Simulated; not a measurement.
**CHFGa (quartet): correlated methods under varied settings**

Aim: run CHFGa (quartet) at one geometry under a spread of methods and options, and see what each costs and gives.

The runs use an electronic-structure code, Gaussian basis; the settings change from run to run.

21 further runs of the same task are left out: 2 for a known fault of the program, 6 that didn't finish, 13 set aside as unsound or not needed.

## (1) The geometry

The geometry is a PBE0/def2-TZVP stationary point (not a proven minimum) of the parent state, kept for this charge and spin. No spin-orbit coupling is included. The filled d shell of Ga may be among the frozen orbitals whatever the setting's name suggests; the logs give the count.

4 atoms, charge 0, spin multiplicity 4.

Atoms are counted from 1 here; the program's logs count them from 0.

Bond lengths: F1–C2 1.349 Å, C2–Ga3 2.047 Å, C2–H4 1.098 Å. Angles: F1–C2–Ga3 120.2°, F1–C2–H4 108.9°, Ga3–C2–H4 131.0°.

## (2) MP2 on ROHF/cc-pVDZ

in.yaml

```yaml
crystal:
  periodic: [false, false, false]
  atoms:
    - {symbol: F, position_ang: [0.000000, -0.359122, 2.139411]}
    - {symbol: C, position_ang: [0.000000, 0.564320, 1.155573]}
    - {symbol: Ga, position_ang: [0.000000, -0.021978, -0.805262]}
    - {symbol: H, position_ang: [0.000000, 1.564793, 1.607875]}
basis:
  gaussian: {orbitals: cc-pVDZ}
magnetization: {spin_polarized: false, initial_magnetization: 3}
hamiltonian: {pseudopotentials: {relativity: scalar}}
correlation: {method: mp2, electrons: outside_noble_gas}
```

Command:

```bash
$ dft run in.yaml --threads 1 --pin off --events-out ev --progress --plain --max-ram 2393MiB
```

What it wrote:

```text
Functional definition: HF
  name "HF"
  cite "Fock, Z. Phys. 61, 126 (1930) doi:10.1007/BF01340294"
  parent pbe
  exchange = exact_x
  correlation = 0
628 factors; integrals over basis functions are off by at most 1.3e-3 eV
mean field evaluation 1: about -56491.8902 eV, gradient 1.8e1 eV
mean field evaluation 2: about -56491.9271 eV, gradient 1.8e1 eV
mean field evaluation 4: about -56493.5110 eV, gradient 3.2e0 eV
mean field evaluation 8: about -56493.6609 eV, gradient 6.6e-1 eV
mean field evaluation 16: about -56493.6848 eV, gradient 2.6e-6 eV
mean field evaluation 32: about -56493.5590 eV, gradient 2.8e0 eV
mean field evaluation 64: about -56493.6858 eV, gradient 8.8e-2 eV
mean field -56493.68477894 eV, -2076.1046228312 hartree, gradient 2.6e-6 eV, S^2 3.750000; 6 other end points of the search recorded, 0 dependent functions left out
mean field evaluation 96: about -56493.4191 eV, gradient 4.4e-1 eV
16 core orbitals not correlated, not the lowest: weight in the atoms' cores, before any rotation towards them, 0.997 or more for the frozen orbitals, at most 0.003 for the correlated occupied ones
reference -56493.68477894 eV, -2076.1046228312 hartree; 9, 6 occupied and 35, 38 virtual orbitals, 628 factors
second order -8.94162385 eV of doubles, -0.09861734 eV of singles
Total energy: -56502.72502013 eV, -2076.4368455672 hartree
Relativity: scalar
```

Run time: 4.1 s. Hardware: 1 thread of Arm Neoverse V1, shared host.

## (3) HF/6-31G

in.yaml: that of step 2 with these lines changed.

```diff
@@ -8,5 +8,6 @@
 basis:
-  gaussian: {orbitals: cc-pVDZ}
+  gaussian: {orbitals: 6-31G}
 magnetization: {spin_polarized: false, initial_magnetization: 3}
-hamiltonian: {pseudopotentials: {relativity: scalar}}
-correlation: {method: mp2, electrons: outside_noble_gas}
+hamiltonian: {xc: hf}
+accuracy: high
+output: {forces: true, orbitals: {seedname: orbitals}}
```

Same command.

What it wrote:

```text
Functional definition: HF
  name "HF"
  cite "Fock, Z. Phys. 61, 126 (1930) doi:10.1007/BF01340294"
  parent pbe
  exchange = exact_x
  correlation = 0
896 factors; integrals over basis functions are off by at most 2.0e-8 eV
mean field evaluation 1: about -56070.8555 eV, gradient 1.7e1 eV
mean field evaluation 2: about -56070.9264 eV, gradient 1.7e1 eV
mean field evaluation 4: about -56072.6218 eV, gradient 2.8e0 eV
mean field evaluation 8: about -56072.7723 eV, gradient 6.4e-1 eV
mean field evaluation 16: about -56072.7875 eV, gradient 4.5e-7 eV
mean field evaluation 32: about -56072.7621 eV, gradient 4.6e-1 eV
mean field evaluation 64: about -56072.2470 eV, gradient 4.2e-1 eV
mean field -56072.78745695 eV, -2060.6369315423 hartree, gradient 8.4e-9 eV, S^2 3.750000; 3 other end points of the search recorded, 0 dependent functions left out
the calculation of the forces begins
reference -56072.78745695 eV, -2060.6369315423 hartree; 25, 22 occupied and 24, 27 virtual orbitals, 896 factors
Total energy: -56072.78745695 eV, -2060.6369315423 hartree
Atom 0 at     0.000000    -0.359122     2.139411 Å, force     0.000000    -1.250803     1.064532 eV/Å
Atom 1 at     0.000000     0.564320     1.155573 Å, force    -0.000000     1.412042    -1.611603 eV/Å
Atom 2 at     0.000000    -0.021978    -0.805262 Å, force     0.000000     0.444653     1.223126 eV/Å
Atom 3 at     0.000000     1.564793     1.607875 Å, force    -0.000000    -0.605892    -0.676054 eV/Å
Dipole moment:    -0.000000     0.231753    -0.447797 e Å
```

Run time: 2.5 s. Hardware: 1 thread of Arm Neoverse V1, shared host.

## (4) MP2 on ROHF/6-31G*

in.yaml: that of step 3 with these lines changed.

```diff
@@ -8,6 +8,4 @@
 basis:
-  gaussian: {orbitals: 6-31G}
+  gaussian: {orbitals: "6-31G*"}
 magnetization: {spin_polarized: false, initial_magnetization: 3}
-hamiltonian: {xc: hf}
-accuracy: high
-output: {forces: true, orbitals: {seedname: orbitals}}
+correlation: {method: mp2, electrons: outside_noble_gas}
```

The command is unchanged.

What it wrote:

```text
Functional definition: HF
  name "HF"
  cite "Fock, Z. Phys. 61, 126 (1930) doi:10.1007/BF01340294"
  parent pbe
  exchange = exact_x
  correlation = 0
612 factors; integrals over basis functions are off by at most 7.6e-4 eV
mean field evaluation 1: about -56073.0950 eV, gradient 1.8e1 eV
mean field evaluation 2: about -56073.1240 eV, gradient 1.8e1 eV
mean field evaluation 4: about -56074.8108 eV, gradient 3.1e0 eV
mean field evaluation 8: about -56074.9738 eV, gradient 7.6e-1 eV
mean field evaluation 16: about -56074.9966 eV, gradient 1.5e-5 eV
mean field evaluation 32: about -56074.4319 eV, gradient 4.8e-1 eV
mean field evaluation 64: about -56074.5135 eV, gradient 1.0e0 eV
mean field -56074.99658398 eV, -2060.7181154634 hartree, gradient 1.7e-6 eV, S^2 3.750000; 6 other end points of the search recorded, 0 dependent functions left out
mean field evaluation 96: about -56074.6618 eV, gradient 2.7e-4 eV
16 core orbitals not correlated, not the lowest: weight in the atoms' cores, before any rotation towards them, 0.998 or more for the frozen orbitals, at most 0.003 for the correlated occupied ones
reference -56074.99658398 eV, -2060.7181154634 hartree; 9, 6 occupied and 42, 45 virtual orbitals, 612 factors
second order -8.35909892 eV of doubles, -0.09376883 eV of singles
Total energy: -56083.44945173 eV, -2061.0287526235 hartree
```

Run time: 4.6 s. Hardware: 1 thread of Arm Neoverse V1, shared host.

## (5) CCSD(T)/cc-pVDZ

in.yaml: that of step 4 with these lines changed.

```diff
@@ -8,4 +8,6 @@
 basis:
-  gaussian: {orbitals: "6-31G*"}
-magnetization: {spin_polarized: false, initial_magnetization: 3}
-correlation: {method: mp2, electrons: outside_noble_gas}
+  gaussian: {orbitals: cc-pVDZ}
+magnetization: {spin_polarized: true, initial_magnetization: 3}
+hamiltonian: {xc: {name: PBE}}
+correlation: {method: ccsd_t, electrons: outside_noble_gas}
+accuracy: high
```

Same command.

What it wrote:

```text
Functional definition: PBE
  name "PBE"
  cite "Perdew, Burke & Ernzerhof, Phys. Rev. Lett. 77, 3865 (1996) doi:10.1103/PhysRevLett.77.3865"
  parent pbe
  parameter kappa = 0.804
  parameter beta = 0.06672455060314922
  exchange = pbe_x(kappa = kappa, mu = beta*pi^2/3)
  correlation = pbe_c(beta = beta)
1255 factors; integrals over basis functions are off by at most 4.4e-9 eV
mean field evaluation 1: about -56127.4048 eV, gradient 2.4e1 eV
mean field evaluation 2: about -56127.3986 eV, gradient 2.4e1 eV
mean field evaluation 4: about -56130.3710 eV, gradient 7.8e0 eV
mean field evaluation 8: about -56130.9824 eV, gradient 1.9e-1 eV
mean field evaluation 16: about -56130.9823 eV, gradient 6.6e-5 eV
mean field evaluation 32: about -56130.1739 eV, gradient 1.6e-8 eV
mean field evaluation 64: about -56111.5241 eV, gradient 2.6e1 eV
mean field -56130.98228283 eV, -2062.7755519475 hartree, gradient 5.0e-8 eV, S^2 3.754133; 7 other end points of the search recorded, 0 dependent functions left out
16 core orbitals not correlated, not the lowest: weight in the atoms' cores, before any rotation towards them, 0.995 or more for the frozen orbitals, at most 0.003 for the correlated occupied ones
reference -56080.76711080 eV, -2060.9301784126 hartree; 9, 6 occupied and 35, 38 virtual orbitals, 1255 factors
second order -9.81413218 eV of doubles, -0.70830434 eV of singles
cycle   1  -9.95889838 eV  change    5.4e-1 eV  update   1.2e-1
cycle   2  -10.33937167 eV  change   -3.8e-1 eV  update   6.5e-2
cycle   3  -10.45404956 eV  change   -1.1e-1 eV  update   1.5e-2
cycle   4  -10.46928449 eV  change   -1.5e-2 eV  update   8.7e-3
cycle   5  -10.47162822 eV  change   -2.3e-3 eV  update   4.3e-3
cycle   6  -10.47288479 eV  change   -1.3e-3 eV  update   1.9e-3
cycle   7  -10.47282626 eV  change    5.9e-5 eV  update   8.7e-4
cycle   8  -10.47266116 eV  change    1.7e-4 eV  update   3.4e-4
cycle   9  -10.47264431 eV  change    1.7e-5 eV  update   1.9e-4
cycle  10  -10.47250587 eV  change    1.4e-4 eV  update   8.5e-5
cycle  11  -10.47248033 eV  change    2.6e-5 eV  update   4.1e-5
cycle  12  -10.47246668 eV  change    1.4e-5 eV  update   1.7e-5
cycle  13  -10.47247199 eV  change   -5.3e-6 eV  update   6.1e-6
cycle  14  -10.47247231 eV  change   -3.1e-7 eV  update   2.4e-6
cycle  15  -10.47247327 eV  change   -9.6e-7 eV  update   9.6e-7
cycle  16  -10.47247343 eV  change   -1.6e-7 eV  update   4.4e-7
cycle  17  -10.47247332 eV  change    1.0e-7 eV  update   1.5e-7
cycle  18  -10.47247339 eV  change   -6.3e-8 eV  update   7.7e-8
cycle  19  -10.47247338 eV  change    1.1e-8 eV  update   3.6e-8
cycle  20  -10.47247341 eV  change   -3.0e-8 eV  update   8.4e-8
cycle  21  -10.47247337 eV  change    3.6e-8 eV  update   2.8e-8
cycle  22  -10.47247338 eV  change   -6.1e-9 eV  update   7.9e-9
cycle  23  -10.47247337 eV  change    1.6e-9 eV  update   3.3e-9
cycle  24  -10.47247337 eV  change  -7.7e-10 eV  update   1.2e-9
perturbative correction -0.32584104 eV, -0.0119744374 hartree
Total energy: -56091.56542521 eV, -2061.3270091480 hartree
```

It took 21 s on 1 thread of Arm Neoverse V1, shared host.

From the report: ⟨S²⟩ of the determinant 3.754 (pure quartet: 3.75); correlation -10.7983 eV; T1 0.032; largest double amplitude 0.06. The orbitals are Kohn-Sham ones, so correlation energy and T1 don't compare with those on Hartree-Fock orbitals.

## (6) MP2 on ROHF/cc-pVDZ

in.yaml

```yaml
crystal:
  periodic: [false, false, false]
  atoms:
    - {symbol: F, position_ang: [0.000000, -0.359122, 2.139411]}
    - {symbol: C, position_ang: [0.000000, 0.564320, 1.155573]}
    - {symbol: Ga, position_ang: [0.000000, -0.021978, -0.805262]}
    - {symbol: H, position_ang: [0.000000, 1.564793, 1.607875]}
basis:
  gaussian: {orbitals: cc-pVDZ, fitting: {mean_field: def2-universal-jkfit}}
magnetization: {spin_polarized: false, initial_magnetization: 3}
correlation: {method: mp2, electrons: outside_noble_gas}
scf: {lower_state_search: light}
```

Launched as before.

What it wrote:

```text
Functional definition: HF
  name "HF"
  cite "Fock, Z. Phys. 61, 126 (1930) doi:10.1007/BF01340294"
  parent pbe
  exchange = exact_x
  correlation = 0
436 factors; integrals over basis functions are off by at most 2.4e-1 eV
mean field evaluation 1: about -56080.1955 eV, gradient 1.8e1 eV
mean field evaluation 2: about -56081.4464 eV, gradient 1.1e1 eV
mean field evaluation 4: about -56081.9129 eV, gradient 1.2e0 eV
mean field evaluation 8: about -56081.9688 eV, gradient 6.0e-4 eV
mean field evaluation 16: about -56081.6638 eV, gradient 9.7e-1 eV
mean field evaluation 32: about -56081.9688 eV, gradient 2.0e-6 eV
mean field -56081.96881077 eV, -2060.9743400721 hartree, gradient 2.0e-6 eV, S^2 3.750000; 6 other end points of the search recorded, 0 dependent functions left out
16 core orbitals not correlated, not the lowest: weight in the atoms' cores, before any rotation towards them, 0.998 or more for the frozen orbitals, at most 0.002 for the correlated occupied ones
reference -56081.96881077 eV, -2060.9743400721 hartree; 9, 6 occupied and 35, 38 virtual orbitals, 436 factors
second order -8.92928537 eV of doubles, -0.09329250 eV of singles
Total energy: -56090.99138864 eV, -2061.3059136931 hartree
```

Wall time 3.6 s (1 thread of Arm Neoverse V1, shared host).

[end of part 1 of 2]
